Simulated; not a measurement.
Task: a formation energy from the elements of GeCN2 and its elements, with the program, Python API. Give the script and its output. Settings (first run): PBEsol, PAW, cutoff 490 eV, 14×14×14 k-points, Fermi-Dirac smearing of 0.02 eV.

Script `gecn2.py`:
```python
"""Is GeCN2 bound against its elements, after relaxing atoms and volume at fixed cell shape."""

from collections import Counter
import warnings

import dft
import numpy as np
import pandas as pd

PHASES = {
    "GeCN2": (
        [(1.79379, 1.035645, 4.921957), (-1.79379, 1.035645, 4.921957), (0.0, -2.071291, 4.921957)],
        [
            ("Ge", (0.0, 0.0, 0.0)),
            ("C", (0.5, 0.5, 0.5)),
            ("N", (0.416096, 0.416096, 0.416096)),
            ("N", (0.583904, 0.583904, 0.583904)),
        ],
    ),
    "Ge": (
        [(0.0, 2.82891, 2.82891), (2.82891, 0.0, 2.82891), (2.82891, 2.82891, 0.0)],
        [
            ("Ge", (0.0, 0.0, 0.0)),
            ("Ge", (0.25, 0.25, 0.25)),
        ],
    ),
    "C": (
        [(1.228029, 0.709003, 3.347011), (-1.228029, 0.709003, 3.347011), (0.0, -1.418005, 3.347011)],
        [
            ("C", (0.836, 0.836, 0.836)),
            ("C", (0.164, 0.164, 0.164)),
        ],
    ),
    "N2": (
        [(9.0, 0.0, 0.0), (0.0, 9.5, 0.0), (0.0, 0.0, 10.0)],
        [
            ("N", (0.5, 0.5, 0.4445)),
            ("N", (0.5, 0.5, 0.5555)),
        ],
    ),
}


def build(vectors, sites):
    crystal = dft.Crystal(lattice=dft.Lattice.of(vectors))
    for symbol, position in sites:
        crystal = crystal.atom(symbol, position)
    return crystal

GASES = {"N2"}


def ground_state(name, crystal):
    calc = (
        crystal.calculation()
        .basis(18 * dft.Ha)
        .functional("PBEsol")
        .kpoints(spacing=0.15)
        .occupations("fermi_dirac", width=0.02)
        .stress()
    )
    if name in GASES:
        return calc.kpoints(1, 1, 1).relax(force_tolerance=0.01).run(threads=1, backend="cpu")
    calc = calc.relax(force_tolerance=0.01, fix_cell=["shape"])
    return calc.run(threads=1, backend="cpu")


def counts(outcome):
    return Counter(site.symbol for site in outcome.lattice.sites)

def formation_energy(outcome, mu):
    n = counts(outcome)
    return (outcome.report["energy_sigma0_ev"] - sum(k * mu[element] for element, k in n.items())) / sum(n.values())


def volume_per_atom(outcome):
    return abs(np.linalg.det(outcome.lattice.cell_ang)) / len(outcome.lattice.sites)


def main() -> None:
    warnings.simplefilter("ignore", dft.DeckWarning)

    phases = {name: build(*cell) for name, cell in PHASES.items()}

    done = {}
    for name, crystal in phases.items():
        done[name] = ground_state(name, crystal)
        print(f"{name}: {done[name].report['energy_sigma0_ev']:.4f} eV, {len(done[name].lattice.sites)} atoms")

    # energy of one atom in its reference phase
    references = {"Ge": "Ge", "C": "C", "N": "N2"}
    mu = {element: done[name].report["energy_sigma0_ev"] / len(done[name].lattice.sites) for element, name in references.items()}

    target = done["GeCN2"]
    heat = formation_energy(target, mu)
    rows = [(name, len(o.lattice.sites), volume_per_atom(o), formation_energy(o, mu)) for name, o in done.items()]
    print(pd.DataFrame(rows, columns=["phase", "atoms", "V (A^3/atom)", "E_form (eV/atom)"]).round(4).to_string(index=False))
    # no correction for the overbinding of the gas molecule is applied


if __name__ == "__main__":
    main()
```

```console
$ python gecn2.py
GeCN2: -5256.0030 eV, 4 atoms
Ge: -8506.9953 eV, 2 atoms
C: -493.3825 eV, 2 atoms
N2: -756.9537 eV, 2 atoms
phase  atoms  V (A^3/atom)  E_form (eV/atom)
GeCN2      4       13.0905            0.2849
   Ge      2       22.8530            0.0000
    C      2        8.7834            0.0000
   N2      2      427.5000            0.0000
```

Total energies depend on the potentials; only differences at equal settings carry meaning. The program warned that this SCF threshold is loose for forces or stresses. Atoms and volume are relaxed with the cell's shape held, which in cells of lower than cubic symmetry can hide stresses and shift volumes. The cells come from databases of deposited and of computed structures, and not all need be stable phases. The compound is the structure given, not necessarily its lowest; energies are at zero temperature, with no correction for gases. A semilocal functional's error on such energies is often 0.05 to 0.1 eV an atom, and 0.1 to 0.3 eV against gases such as O2 or F2. The script silences the warnings on its input, which a real study should read. It ran for 100 s on 1 thread of Arm Neoverse V2, on a shared host, peak memory 0.76 GiB.
